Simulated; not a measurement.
# CH₅GaSn: single points with varied inputs

Aim: run CH₅GaSn under a spread of inputs, and see what each costs and gives.

The runs use an electronic-structure code, Gaussian basis; the settings change from run to run.

### 1 The relaxed structure

The structure was relaxed beforehand with PBE0-D4 in a triple-zeta def2 set. Sn takes a core potential in def2 sets; no spin-orbit term is included.

8 atoms, charge 0, spin multiplicity 1.

Atoms are counted from 1 here; the program's logs count them from 0.

Bond lengths: C1–Ga2 2.030 Å, C1–Sn3 2.142 Å, C1–H4 1.098 Å, C1–H5 1.098 Å, Sn3–H6 1.713 Å, Sn3–H7 1.712 Å, Sn3–H8 1.711 Å. Angles: Ga2–C1–Sn3 116.1°, Ga2–C1–H4 109.5°, Ga2–C1–H5 109.9°, Sn3–C1–H4 106.8°, Sn3–C1–H5 106.8°, H4–C1–H5 107.4°, C1–Sn3–H6 109.8°, C1–Sn3–H7 109.8°, C1–Sn3–H8 112.2°, H6–Sn3–H7 108.1°, H6–Sn3–H8 108.3°, H7–Sn3–H8 108.6°.

### 2 B3LYP5/def2-mTZVP

Set apart from the defaults: multiplicity 3.

in.yaml reads:

```yaml
crystal:
  periodic: [false, false, false]
  atoms:
    - {symbol: C, position_ang: [-0.541236, 0.628786, -0.729254]}
    - {symbol: Ga, position_ang: [0.088754, 2.556837, -0.642752]}
    - {symbol: Sn, position_ang: [0.427553, -0.738345, 0.604757]}
    - {symbol: H, position_ang: [-1.615072, 0.583606, -0.504807]}
    - {symbol: H, position_ang: [-0.401983, 0.235059, -1.744459]}
    - {symbol: H, position_ang: [0.297222, -0.167952, 2.214987]}
    - {symbol: H, position_ang: [2.090940, -0.848695, 0.213280]}
    - {symbol: H, position_ang: [-0.254077, -2.306397, 0.532446]}
basis:
  gaussian: {orbitals: def2-mTZVP}
magnetization: {spin_polarized: true, initial_magnetization: 2}
hamiltonian: {xc: {name: B3LYP5}}
```

Launch:

```bash
$ dft run in.yaml --threads 2 --pin off --events-out ev --progress --plain --max-ram 4352MiB
```

Log:

```text
Functional definition: B3LYP5
  name "B3LYP5"
  cite "Stephens, Devlin, Chabalowski & Frisch, J. Phys. Chem. 98, 11623 (1994) doi:10.1021/j100096a001"
  cite "Becke, Phys. Rev. A 38, 3098 (1988) doi:10.1103/PhysRevA.38.3098"
  cite "Lee, Yang & Parr, Phys. Rev. B 37, 785 (1988) doi:10.1103/PhysRevB.37.785"
  cite "Vosko, Wilk & Nusair, Can. J. Phys. 58, 1200 (1980) doi:10.1139/p80-159"
  parameter a0 = 0.2
  parameter ax = 0.72
  parameter ac = 0.81
  exchange = (1 - a0 - ax)*slater_x + ax*b88_x + a0*exact_x
  correlation = (1 - ac)*vwn5_c + ac*lyp_c
1117 factors; integrals over basis functions are off by at most 1.1e-3 eV
mean field evaluation 1: about -59307.0410 eV, gradient 5.0e1 eV
mean field evaluation 2: about -59229.3433 eV, gradient 1.0e2 eV
mean field evaluation 4: about -59320.9972 eV, gradient 8.9e0 eV
mean field evaluation 8: about -59321.4965 eV, gradient 8.5e-1 eV
mean field evaluation 16: about -59321.5032 eV, gradient 1.2e-2 eV
mean field evaluation 32: about -59321.5252 eV, gradient 5.3e-4 eV
mean field -59321.52521878 eV, -2180.0258422162 hartree, gradient 4.5e-6 eV, S^2 2.004180; 3 other end points of the search recorded, 0 dependent functions left out
reference -59321.52549906 eV, -2180.0258525162 hartree; 33, 31 occupied and 73, 75 virtual orbitals, 1117 factors
Total energy: -59321.52549906 eV, -2180.0258525162 hartree
```

Run time: 29 s. Hardware: 2 threads of Arm Neoverse N1, shared host.

⟨S²⟩ 2.004.

### 3 B97M-V/def2-TZVPP

Changes to in.yaml since step 2:

```diff
@@ -12,4 +12,3 @@
 basis:
-  gaussian: {orbitals: def2-mTZVP}
-magnetization: {spin_polarized: true, initial_magnetization: 2}
-hamiltonian: {xc: {name: B3LYP5}}
+  gaussian: {orbitals: def2-TZVPP}
+hamiltonian: {xc: {name: B97M-V}}
```

The command is unchanged.

Log:

```text
Functional definition: B97M-V
  name "B97M-V"
  cite "Mardirossian & Head-Gordon, J. Chem. Phys. 142, 074111 (2015) doi:10.1063/1.4907719"
  cite "Becke, J. Chem. Phys. 107, 8554 (1997) doi:10.1063/1.475007"
  cite "Vydrov & Van Voorhis, J. Chem. Phys. 133, 244103 (2010) doi:10.1063/1.3521275"
  # Of w^i u^j: cxij and so on, Table III.
  parameter cx00 = 1.000
  parameter cx01 = 1.308
  parameter cx02 = 1.901
  parameter cx10 = 0.416
  parameter cx11 = 3.070
  parameter css00 = 1.000
  parameter css02 = -1.855
  parameter css10 = -5.668
  parameter css32 = -20.497
  parameter css42 = -20.364
  parameter cos00 = 1.000
  parameter cos01 = 1.573
  parameter cos03 = -6.298
  parameter cos10 = 2.535
  parameter cos32 = -6.427
  parameter b = 6.0
  parameter c = 0.01
  gx(w, u) = cx00 + cx01*u + cx02*u^2 + (cx10 + cx11*u)*w
  gss(w, u) = css00 + css02*u^2 + css10*w + (css32*w^3 + css42*w^4)*u^2
  gos(w, u) = cos00 + cos01*u + cos03*u^3 + cos10*w + cos32*w^3*u^2
  exchange = spin_sum(e_x_unif_s*gx(b97_w, b97_u_x))
  correlation = spin_sum(e_c_pw_mod_same_spin*gss(b97_w, b97_u_same))
      + integral(e_c_pw_mod_opposite_spin*gos(b97_w_opposite, b97_u_opposite)) + vv10(b, c)
1231 factors; their error is unknown
mean field evaluation 1: about -59307.1941 eV, gradient 6.5e1 eV
mean field evaluation 2: about -59268.8818 eV, gradient 1.1e2 eV
mean field evaluation 4: about -59317.3379 eV, gradient 8.6e0 eV
mean field evaluation 8: about -59317.4739 eV, gradient 2.6e-1 eV
mean field evaluation 16: about -59317.4529 eV, gradient 1.1e-3 eV
mean field -59317.45288091 eV, -2179.8761865598 hartree, gradient 2.0e-5 eV, S^2 0.000000; 0 other end points of the search recorded, 0 dependent functions left out
reference -59317.45295441 eV, -2179.8761892609 hartree; 32, 32 occupied and 167, 167 virtual orbitals, 1231 factors
Total energy: -59317.45295441 eV, -2179.8761892609 hartree
```

Run time: 23 s. Hardware: 2 threads of Arm Neoverse N1, shared host.

### 4 RPA/def2-TZVPP

This run has atoms shaken by 0.03 Å, correlated electrons set to outside_noble_gas, high accuracy, the search for lower states set to off.

in.yaml reads:

```yaml
crystal:
  periodic: [false, false, false]
  atoms:
    - {symbol: C, position_ang: [-0.532372, 0.616282, -0.757885]}
    - {symbol: Ga, position_ang: [0.076548, 2.579912, -0.684963]}
    - {symbol: Sn, position_ang: [0.390644, -0.788210, 0.571917]}
    - {symbol: H, position_ang: [-1.668154, 0.542641, -0.499975]}
    - {symbol: H, position_ang: [-0.370483, 0.230035, -1.740976]}
    - {symbol: H, position_ang: [0.308021, -0.145588, 2.219906]}
    - {symbol: H, position_ang: [2.102665, -0.858490, 0.160792]}
    - {symbol: H, position_ang: [-0.275096, -2.262110, 0.552390]}
basis:
  gaussian: {orbitals: def2-TZVPP}
hamiltonian: {xc: {name: HF}}
correlation: {method: rpa, electrons: outside_noble_gas}
accuracy: high
scf: {lower_state_search: off}
```

Launched as before.

Log:

```text
Functional definition: HF
  name "HF"
  cite "Fock, Z. Phys. 61, 126 (1930) doi:10.1007/BF01340294"
  parent pbe
  exchange = exact_x
  correlation = 0
these checks for a lower state are left out or cut short: stability, starts, cluster_reference, orbital_swaps, neighbouring_geometries, increment
3530 factors; integrals over basis functions are off by at most 7.7e-9 eV
mean field evaluation 1: about -59245.2890 eV, gradient 3.3e1 eV
mean field evaluation 2: about -59245.3597 eV, gradient 3.3e1 eV
mean field evaluation 4: about -59248.5016 eV, gradient 3.2e0 eV
mean field evaluation 8: about -59248.5685 eV, gradient 3.2e-1 eV
mean field evaluation 16: about -59248.5693 eV, gradient 6.2e-8 eV
mean field -59248.56930051 eV, -2177.3447616711 hartree, gradient 6.2e-8 eV, S^2 0.000000; 0 other end points of the search recorded, 0 dependent functions left out
24 core orbitals not correlated: weight in the atoms' cores, before any rotation towards them, 0.996 or more for the frozen orbitals, at most 0.005 for the correlated occupied ones
reference -59248.56930051 eV, -2177.3447616711 hartree; 8, 8 occupied and 167, 167 virtual orbitals, 3530 factors
Total energy: -59260.97271000 eV, -2177.8005785623 hartree
Checks for a lower state left out: stability, starts, cluster_reference, orbital_swaps, neighbouring_geometries, increment
```

Wall time 36 s (2 threads of Arm Neoverse N1, shared host); peak memory 1.4 GiB.

### 5 r2SCAN/def2-TZVPP

This run has charge +1, multiplicity 2, restricted open-shell orbitals, finite nuclei, rVV10 dispersion.

in.yaml reads:

```yaml
crystal:
  periodic: [false, false, false]
  atoms:
    - {symbol: C, position_ang: [-0.541236, 0.628786, -0.729254]}
    - {symbol: Ga, position_ang: [0.088754, 2.556837, -0.642752]}
    - {symbol: Sn, position_ang: [0.427553, -0.738345, 0.604757]}
    - {symbol: H, position_ang: [-1.615072, 0.583606, -0.504807]}
    - {symbol: H, position_ang: [-0.401983, 0.235059, -1.744459]}
    - {symbol: H, position_ang: [0.297222, -0.167952, 2.214987]}
    - {symbol: H, position_ang: [2.090940, -0.848695, 0.213280]}
    - {symbol: H, position_ang: [-0.254077, -2.306397, 0.532446]}
basis:
  gaussian: {orbitals: def2-TZVPP, nuclear_model: gaussian}
total_charge: 1
magnetization: {spin_polarized: false, initial_magnetization: 1}
hamiltonian: {xc: {name: r2SCAN}, dispersion: rvv10}
output: {forces: true}
```

Launched as before.

Log:

```text
Functional definition: r2SCAN+rVV10
  name "r2SCAN+rVV10"
  cite "Furness, Kaplan, Ning, Perdew & Sun, J. Phys. Chem. Lett. 11, 8208 (2020) doi:10.1021/acs.jpclett.0c02405"
  cite "Furness, Kaplan, Ning, Perdew & Sun, J. Phys. Chem. Lett. 11, 9248 (2020) doi:10.1021/acs.jpclett.0c03077"
  cite "Vydrov & Van Voorhis, J. Chem. Phys. 133, 244103 (2010) doi:10.1063/1.3521275"
  cite "Sabatini, Gorni & de Gironcoli, Phys. Rev. B 87, 041108(R) (2013) doi:10.1103/PhysRevB.87.041108"
  cite "Ning et al., Phys. Rev. B 106, 075422 (2022) doi:10.1103/PhysRevB.106.075422"
  parent "r2scan"
  parameter k0 = 0.174
  parameter k1 = 0.065
  parameter a1 = 4.9479
  exchange = r2scan_x(k0 = k0, k1 = k1, a1 = a1)
  correlation = r2scan_c + rvv10(11.95, 0.0093)
1231 factors; their error is unknown
mean field evaluation 1: about -59297.2289 eV, gradient 8.7e1 eV
mean field evaluation 2: about -59150.7494 eV, gradient 1.6e2 eV
mean field evaluation 4: about -59313.4111 eV, gradient 3.3e1 eV
mean field evaluation 8: about -59317.7882 eV, gradient 6.4e-1 eV
mean field evaluation 16: about -59317.7689 eV, gradient 8.8e-4 eV
mean field evaluation 32: about -59317.6637 eV, gradient 4.3e0 eV
mean field -59317.76886374 eV, -2179.8877987147 hartree, gradient 4.3e-5 eV, S^2 0.750000; 2 other end points of the search recorded, 0 dependent functions left out
the calculation of the forces begins
reference -59317.76888299 eV, -2179.8877994219 hartree; 32, 31 occupied and 167, 168 virtual orbitals, 1231 factors
Total energy: -59317.76888299 eV, -2179.8877994219 hartree
Atom 0 at    -0.541236     0.628786    -0.729254 Å, force    -0.476232    -0.392899    -0.341700 eV/Å
Atom 1 at     0.088754     2.556837    -0.642752 Å, force    -0.196090    -0.476080    -0.063248 eV/Å
Atom 2 at     0.427553    -0.738345     0.604757 Å, force     1.057037    -0.705060     1.205410 eV/Å
Atom 3 at    -1.615072     0.583606    -0.504807 Å, force     0.026379     0.511797    -0.048843 eV/Å
Atom 4 at    -0.401983     0.235059    -1.744459 Å, force     0.092791     0.496371    -0.116996 eV/Å
Atom 5 at     0.297222    -0.167952     2.214987 Å, force    -0.095011     0.104863    -0.232369 eV/Å
Atom 6 at     2.090940    -0.848695     0.213280 Å, force    -0.204239     0.153659    -0.119115 eV/Å
Atom 7 at    -0.254077    -2.306397     0.532446 Å, force    -0.204635     0.307347    -0.283139 eV/Å
Dipole moment:    -0.273948     1.040086    -0.554447 e Å
```

Run time: 45 s. Hardware: 2 threads of Arm Neoverse N1, shared host; peak memory 0.44 GiB.

Largest force 1.751 eV/Å.

### 6 PBEsol/def2-TZVPP

Changes to in.yaml since step 5:

```diff
@@ -12,6 +12,3 @@
 basis:
-  gaussian: {orbitals: def2-TZVPP, nuclear_model: gaussian}
-total_charge: 1
-magnetization: {spin_polarized: false, initial_magnetization: 1}
-hamiltonian: {xc: {name: r2SCAN}, dispersion: rvv10}
-output: {forces: true}
+  gaussian: {orbitals: def2-TZVPP}
+hamiltonian: {xc: {name: PBEsol}}
```

The command is unchanged.

Log:

```text
Functional definition: PBEsol
  name "PBEsol"
  cite "Perdew et al., Phys. Rev. Lett. 100, 136406 (2008) doi:10.1103/PhysRevLett.100.136406"
  cite "Perdew, Burke & Ernzerhof, Phys. Rev. Lett. 77, 3865 (1996) doi:10.1103/PhysRevLett.77.3865"
  parent pbesol
  exchange = pbesol_x
  correlation = pbesol_c
1231 factors; their error is unknown
mean field evaluation 1: about -59253.4720 eV, gradient 7.9e1 eV
mean field evaluation 2: about -59185.6299 eV, gradient 1.4e2 eV
mean field evaluation 4: about -59266.2989 eV, gradient 1.5e1 eV
mean field evaluation 8: about -59266.7769 eV, gradient 1.0e-1 eV
mean field evaluation 16: about -59266.7575 eV, gradient 2.4e-4 eV
mean field -59266.75751822 eV, -2178.0131663436 hartree, gradient 6.0e-5 eV, S^2 0.000000; 0 other end points of the search recorded, 0 dependent functions left out
reference -59266.75756936 eV, -2178.0131682228 hartree; 32, 32 occupied and 167, 167 virtual orbitals, 1231 factors
Total energy: -59266.75756936 eV, -2178.0131682228 hartree
```

It took 4.9 s on 2 threads of Arm Neoverse N1, shared host.

(Continued in part 2 of 2.)
